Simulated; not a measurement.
# TiAlPt: densities and their differences, part 2 of 2

Aim: see in TiAlPt how the density differs from that of free atoms, which states sit where, how expansion changes the bonding charge, how the functional moves the density and how the density follows a moved atom. The geometry is as listed and is not relaxed.

DFT r2SCAN, scalar-relativistic, plane waves, PAW. The steps go on from the part before.

### Step 6. The same cell with PBEsol

File input.yaml:

```yaml
crystal:
  lattice:
    - [4.416847252, 0.0, 0.0]
    - [-2.208423626, 3.8251019249, 0.0]
    - [0.0, 0.0, 5.407711]
  atoms:
    - { symbol: Ti, position: [0.0, 0.0, 0.0] }
    - { symbol: Ti, position: [0.0, 0.0, 0.5] }
    - { symbol: Al, position: [0.33333333, 0.66666667, 0.25] }
    - { symbol: Al, position: [0.66666667, 0.33333333, 0.75] }
    - { symbol: Pt, position: [0.66666667, 0.33333333, 0.25] }
    - { symbol: Pt, position: [0.33333333, 0.66666667, 0.75] }
basis:
  ecutwfc: 420
  fft_grid_basis: typed
kpoints:
  mp_grid: { grid: [9, 9, 6] }
hamiltonian:
  xc: pbesol
scf:
  occupations: { method: gaussian, width: 0.05 }
output:
  forces: true
  stress: true
  eigenvalues: true
  bader: true
  write_density: true
  volumetric_format: npy
```

Run with:

```
$ dft run input.yaml --threads 2 --pin off --max-ram 4096MiB --backend cpu --events-out ev --progress --plain --runs-dir out
```

Log:

```text
Warning: RAYON_NUM_THREADS=2 ignored (pool sized by the plan → 2); use --threads N
Engine: dft, x86_64-unknown-linux-gnu
Pseudopotentials: kind: paw
Pseudopotential: Ti, paw, valence charge 12, recommended cutoff 420 eV (normal), Ti.paw
Pseudopotential: Al, paw, valence charge 3, recommended cutoff 420 eV (normal), Al.paw
Pseudopotential: Pt, paw, valence charge 18, recommended cutoff 420 eV (normal), Pt.paw
Functional definition: PBEsol
  exchange = pbesol_x
  correlation = pbesol_c
Crystal: 6 atoms, lattice volume = 91.363 Å³
Basis set: ecut = 420 eV, 1801 PW (Γ), exchange–correlation on 60×60×80 points (8 copies of the dense FFT grid, shifted against one another)
Bands: 40, of which v1, the nominal top of the filled ones, is band 33 counted from 1 (32 counted from 0)
Symmetry: 24 space group operations
Space group: P63/mmc (ITA 194), of the structure as read, at distance tolerance 4.5e-5 Å
k-points: 48 of 486
Non-local potential: Ti, projectors of the file, l = 0: 3, l = 1: 2, l = 2: 3, l = 3: 1
Non-local potential: Al, projectors of the file, l = 0: 2, l = 1: 2, l = 2: 1
Non-local potential: Pt, projectors of the file, l = 0: 3, l = 1: 2, l = 2: 2, l = 3: 1
PAW form: soft (Blöchl's): semilocal exchange-correlation on the pseudo side does not see the compensation charge
PAW frozen core: Ti, regenerated for the run's functional, and the local potential with it (the file was generated under x = pbe(κ = 0.804, μ = 0.2195149727645171), c = pbe(β = 0.06672455060314922))
PAW frozen core: Al, regenerated for the run's functional, and the local potential with it (the file was generated under x = pbe(κ = 0.804, μ = 0.2195149727645171), c = pbe(β = 0.06672455060314922))
PAW frozen core: Pt, regenerated for the run's functional, and the local potential with it (the file was generated under x = pbe(κ = 0.804, μ = 0.2195149727645171), c = pbe(β = 0.06672455060314922))
PAW one-centre angular grid: Ti, 590 points (default); XC on 64 Gauss nodes
PAW one-centre angular grid: Al, 110 points (default); XC on 64 Gauss nodes
PAW one-centre angular grid: Pt, 590 points (default); XC on 64 Gauss nodes
Initial density: superposition of atomic densities (neutral atoms: chi_scale 0, normalization atom), corrected by the library's trained network
Initial wavefunctions: pseudopotential atomic-orbital guess
Functional: x = pbesol(κ = 0.804, μ = 0.12345679012345678), c = pbesol(β = 0.046)
SCF iter   1: F=—  HF=-30770.086185 eV  |F-HF|=—  |Δ(HF+E_count)|=         —  Δρ=8.90e-3  dr2=6.32e-2  ethr=1.77e-3  ⟨swp⟩=6.4  Hψ=7010  notcnv=0
preconditioner: auto → Kerker (q_TF=auto, 2.584 Å⁻¹)  [metal: Δε(μ)=0.032 eV  Ē_g=5.178 eV  σ=0.050 eV  W_gap=0.34  n_scr=22 (ndim 8)  ℏωp=22.7 eV  f_vac=0.000  D(μ)=3.94/eV (n_scr^D=22)]
SCF iter   2: F=—  HF=-30770.075190 eV  |F-HF|=—  |Δ(HF+E_count)|=   1.10e-2  Δρ=4.54e-3  dr2=1.85e-2  ethr=9.57e-5  ⟨swp⟩=2.0  Hψ=2549  notcnv=0  defer=73
SCF iter   3: F=—  HF=-30770.070979 eV  |F-HF|=—  |Δ(HF+E_count)|=   4.21e-3  Δρ=6.65e-4  dr2=4.42e-4  ethr=2.80e-5  ⟨swp⟩=2.8  Hψ=3130  notcnv=0  defer=73
SCF iter   4: F=—  HF=-30770.070881 eV  |F-HF|=—  |Δ(HF+E_count)|=   9.79e-5  Δρ=1.15e-4  dr2=1.48e-5  ethr=6.69e-7  ⟨swp⟩=2.0  Hψ=2579  notcnv=0  defer=73
SCF iter   5: F=—  HF=-30770.070879 eV  |F-HF|=—  |Δ(HF+E_count)|=   2.81e-6  Δρ=3.27e-5  dr2=7.24e-7  ethr=2.24e-8  ⟨swp⟩=2.1  Hψ=2817  notcnv=0  defer=73
SCF iter   6: F=-30770.070879 eV  HF=-30770.070879 eV  |F-HF|=7.01e-9  |Δ(HF+E_count)|=   1.17e-7  Δρ=6.01e-6  dr2=2.79e-8  ethr=1.52e-10  ⟨swp⟩=8.2  Hψ=7466  notcnv=0
SCF 1 converged in 6 iterations: F = -30770.070879 eV  dr2 = 2.79e-8
SCF converged after 6 iterations
Free energy (F): -30770.070879 eV
Harris-Foulkes:  -30770.070879 eV  (|F-HF|=7.01e-9)
Internal energy: -30770.064526 eV  (E = F + TS)
E sigma→0 (E₀):  -30770.067702 eV
Entropy (-TS):   -0.006353 eV (-1.059 meV/atom)
Fermi energy:    15.776464 eV
--- Per-component energies (eV) ---
  E_band       = -747.399912
  E_kinetic    = 1872.936017
  E_local      = -5876.099162  (includes V_loc(G=0)·N_el)
  E_nonlocal   = 441.425299
  E_hartree    = 2329.468887
  E_xc         = -798.065327
  E_vxc        = -912.928365  (∫ρ·V_xc dr)
  E_paw        = -21587.285201  (= ΣΔE_a)
  E_vpaw       = -931.674235  (= ΣTr[D̂ρ^β])
  E_aug_tail   = 0.000606  (compensation charges beyond the density's cutoff)
  E_ewald      = -7153.336655
  E_core_change = 0.891009  (= ΣΔE_core)
  E_smearing   = -0.006353  (= −TS)
  E_closure    = -0.000000  (closes the sum)
  Σ components = -30770.070879   (vs F -30770.070879, Δ=0.00e0)
--- Forces (eV/Å), atoms counted from 1 ---
  atom   1  Ti     0.00000000    -0.00000000     0.00000000
  atom   2  Ti     0.00000000    -0.00000000     0.00000000
  atom   3  Al     0.00000000    -0.00000000     0.00000000
  atom   4  Al     0.00000000     0.00000000     0.00000000
  atom   5  Pt     0.00000000    -0.00000000     0.00000000
  atom   6  Pt    -0.00000000     0.00000000     0.00000000
  max |Σ_I F_I| component: 2.78e-17 eV/Å
--- Stress (GPa, compression-positive) ---
       -2.101610      -0.000000       0.000000
       -0.000000      -2.101610       0.000000
        0.000000       0.000000      -3.676105
  P = ⅓ Tr σ = -2.6264 GPa (-26.264 kbar)
--- Band table (eV; the first three rows and the last of 48) ---
  k-point 0: bands = ["-83.1991", "-83.1988", "-41.0136", "-40.9220", "-37.4059", "-37.4059", "-37.4023", "-37.4023", "-37.3220", "-37.3127", "-17.4921", "-17.4921", "-17.4825", "-17.4101", "-17.4101", "-16.8021", "5.8609", "9.0581", "10.6399", "10.6399", "11.1360", "11.1360", "11.1536", "11.1536", "11.6486", "11.7192", "12.7085", "12.7085", "13.8354", "14.0801", "14.0801", "15.2323", "16.2263", "16.2263", "17.4259", "17.4259", "18.3524", "18.3524", "19.1135", "19.7030"]
  k-point 1: bands = ["-83.1990", "-83.1988", "-41.0075", "-40.9282", "-37.4057", "-37.4057", "-37.4025", "-37.4025", "-37.3214", "-37.3134", "-17.4867", "-17.4867", "-17.4385", "-17.4157", "-17.4157", "-16.8494", "6.0272", "8.8527", "10.6326", "10.6326", "10.9018", "10.9018", "11.2246", "11.4345", "11.4345", "11.5900", "12.5597", "12.5597", "14.3809", "14.3809", "14.7472", "15.3670", "16.2954", "16.2954", "17.2441", "17.2441", "17.9601", "17.9601", "19.0586", "19.4567"]
  k-point 2: bands = ["-83.1990", "-83.1989", "-40.9909", "-40.9451", "-37.4050", "-37.4050", "-37.4032", "-37.4032", "-37.3198", "-37.3151", "-17.4718", "-17.4718", "-17.4308", "-17.4308", "-17.3172", "-16.9772", "6.5127", "8.1611", "10.6236", "10.6236", "10.7331", "10.7331", "10.9483", "11.3992", "11.7346", "11.7346", "12.2926", "12.2926", "15.0612", "15.0612", "15.7642", "16.0166", "16.5032", "16.5032", "16.7004", "16.7004", "17.3312", "17.3312", "18.8862", "19.0443"]
  k-point 47: bands = ["-83.1989", "-83.1989", "-40.9682", "-40.9682", "-37.4051", "-37.4051", "-37.4035", "-37.4035", "-37.3179", "-37.3179", "-17.4575", "-17.4575", "-17.4537", "-17.4537", "-17.1468", "-17.1468", "9.4305", "9.4305", "9.7218", "9.7218", "10.9768", "10.9768", "11.3192", "11.3192", "11.6949", "11.6949", "12.7569", "12.7569", "12.7939", "12.7939", "14.3413", "14.3413", "16.0588", "16.0588", "16.6074", "16.6074", "16.9472", "16.9472", "17.3526", "17.3526"]
--- Bader charges: 6 sites ---
  site symbol  charge [e]  shift [e]
     0     Ti      1.1520     0.0023
     1     Ti      1.1520     0.0023
     2     Al      1.6461     0.0012
     3     Al      1.6462     0.0012
     4     Pt     -2.7982     0.0035
     5     Pt     -2.7982     0.0035
  estimated error of the sums over rays = 9.5e-4 e
```

Run time: 45 s. Hardware: 2 threads of Intel Xeon Platinum 8488C (Sapphire Rapids), shared host; peak memory 0.49 GiB.

Density with PBEsol less that of the base run, valid outside the PAW spheres.

The difference in a lattice plane of the grid's cell (edges 4.42 and 5.41 Å, at 0.333 of the third edge), which holds Al and Pt.

Values in 10⁻³ e/Å³, 12 rows by 10 columns:
```
  0   1.96   2.27   0.80  -1.28   0.49   4.38   5.06   2.01  -1.31
 -2.98  -1.95  -1.74  -2.65  -2.62   3.58   6.73   6.58   5.60  -1.30
 -4.52  -3.63  -3.27  -4.42  -3.03   4.25   4.95   4.37   5.80  -1.23
 -2.98  -1.95  -1.74  -2.65  -2.62   3.58   6.73   6.58   5.60  -1.30
  0   1.96   2.27   0.80  -1.28   0.49   4.38   5.06   2.01  -1.31
  1.34   4.59   5.26   2.51   0  -0.42  -0.17  -0.14  -0.32  -0.25
  0   2.14   2.88   0.40  -0.48  -1.08  -3.67  -5.02  -1.23  -0.84
 -2.98  -2.69  -2.25  -3.11  -2.75  -3.51 -25.35 -19.12 -14.83  -1.75
 -4.52  -5.09  -4.74  -4.96  -2.76  -8.43  18.11  53.85 -19.34  -1.00
 -2.98  -2.69  -2.25  -3.11  -2.75  -3.51 -25.35 -19.12 -14.83  -1.75
  0   2.14   2.88   0.40  -0.48  -1.08  -3.67  -5.02  -1.23  -0.84
  1.34   4.59   5.26   2.51   0  -0.42  -0.17  -0.14  -0.32  -0.25
```
Columns run along the first of these edges and rows up along the second, over one cell in 10 and 12 even steps from the bottom left corner. Atoms in the plane (fractional): Al at (0.67, 0.75), Pt at (0.67, 0.25).

*What differs between the two levels of theory?*

- PBEsol has more density at the edge of the Ti core regions (up to 0.01 e/Å³) and less 1.5 Å from an Al nucleus (by 0.006 e/Å³).
- Bader charges are Ti +1.28, Al +1.75 and Pt −3.03 e with r2SCAN and Ti +1.15, Al +1.65 and Pt −2.80 e with PBEsol.

### Step 7. Moving Al4 by 0.05 Å

The shift is (0.010, -0.044, 0.020) Å; all periodic copies of the atom move with it.

File input.yaml:

```yaml
crystal:
  lattice:
    - [4.416847252, 0.0, 0.0]
    - [-2.208423626, 3.8251019249, 0.0]
    - [0.0, 0.0, 5.407711]
  atoms:
    - { symbol: Ti, position: [0.0, 0.0, 0.0] }
    - { symbol: Ti, position: [0.0, 0.0, 0.5] }
    - { symbol: Al, position: [0.33333333, 0.66666667, 0.25] }
    - { symbol: Al, position: [0.6631902059, 0.3216923002, 0.7537446183] }
    - { symbol: Pt, position: [0.66666667, 0.33333333, 0.25] }
    - { symbol: Pt, position: [0.33333333, 0.66666667, 0.75] }
basis:
  ecutwfc: 500
  fft_grid_basis: typed
kpoints:
  mp_grid: { grid: [9, 9, 6] }
hamiltonian:
  xc: r2scan
scf:
  occupations: { method: gaussian, width: 0.05 }
output:
  forces: true
  stress: true
  eigenvalues: true
  bader: true
  write_density: true
  volumetric_format: npy
```

Run with:

```
$ dft run input.yaml --threads 2 --pin off --max-ram 4096MiB --backend cpu --events-out ev --progress --plain --runs-dir out
```

Log (excerpt; [...] marks lines left out):

```text
Warning: RAYON_NUM_THREADS=2 ignored (pool sized by the plan → 2); use --threads N
[...]
[... 5 set-up lines as earlier in the session ...]
[...]
Crystal: 6 atoms, lattice volume = 91.363 Å³
Basis set: ecut = 500 eV, 2287 PW (Γ), exchange–correlation on 144×144×160 points (64 copies of the dense FFT grid, shifted against one another)
Bands: 40, of which v1, the nominal top of the filled ones, is band 33 counted from 1 (32 counted from 0)
Symmetry: 1 space group operations
Space group: P1 (ITA 1), of the structure as read, at distance tolerance 4.5e-5 Å
k-points: 244 of 486 (time reversal used)
[...]
Entropy (-TS):   -0.006642 eV (-1.107 meV/atom)
Fermi energy:    15.856042 eV
[...]
--- Forces (eV/Å), atoms counted from 1 ---
  atom   1  Ti     0.02417556    -0.09040170     0.03246470
  atom   2  Ti     0.02205587    -0.08240700     0.02249413
  atom   3  Al     0.00276682    -0.01156924    -0.00050794
  atom   4  Al    -0.10048656     0.45355577    -0.08564149
  atom   5  Pt    -0.00478101     0.02064944     0.05574527
  atom   6  Pt     0.05626873    -0.28981567    -0.02455299
[...]
--- Stress (GPa, compression-positive) ---
       -0.051794       0.031925      -0.000953
        0.031925       0.385845       0.007699
       -0.000953       0.007699      -0.352880
  P = ⅓ Tr σ = -0.0063 GPa (-0.063 kbar)
--- Band table (eV; the first three rows and the last of 244) ---
[...]
--- Bader charges: 6 sites ---
  site symbol  charge [e]  shift [e]
     0     Ti      1.2746     0.0024
     1     Ti      1.2784     0.0024
     2     Al      1.7552     0.0012
     3     Al      1.7543     0.0013
     4     Pt     -3.0319     0.0036
     5     Pt     -3.0305     0.0036
  estimated error of the sums over rays = 8.4e-4 e
```

Wall time 100 s (2 threads of Intel Xeon Platinum 8488C (Sapphire Rapids), shared host); peak memory 1.1 GiB.

Change of the density less the rigid motion of the neutral atom's own density.

About 0.04 e is rearranged in the cell. The largest gain outside the cores, 0.01 e/Å³, lies at the edge of the Pt core regions, and the largest loss, 0.007 e/Å³, at the edge of the Pt core regions.

The force on it changes by 0.46 eV/Å along the move, against it: a stiffness of about 9.2 eV/Å² for this sublattice shift.

### Step 8. Results

The summary covers parts 1 to 2.

```
                          quantity                                                              value
                   gap on the mesh                                                       none (metal)
                          pressure                                                           -0.1 GPa
                     Bader charges                                     Ti +1.28, Al +1.75, Pt -3.03 e
     the states at the Fermi level                        Ti 3d (65 %), Al 3p (20 %) and Pt 5d (15 %)
                   at 120 % volume  -21.5 GPa, gap none (metal), Bader Ti +1.27, Al +1.33, Pt -2.60 e
                       with PBEsol                      gap none (metal), -2.6 GPa, 45 s against 56 s
stiffness against the shift of Al4                                                          9.2 eV/Å²
```

Al–Pt (2.55 Å): Δρ is +0.06 e/Å³ at the midpoint. Ti–Ti (2.70 Å): Δρ is +0.06 e/Å³ at the midpoint. Al–Pt goes from 2.55 to 2.71 Å with the volume, and the deformation density at its midpoint stays at +0.06 e/Å³. PBEsol has more density at the edge of the Ti core regions (up to 0.01 e/Å³) and less 1.5 Å from an Al nucleus (by 0.006 e/Å³). Spin-orbit coupling is left out for Pt.
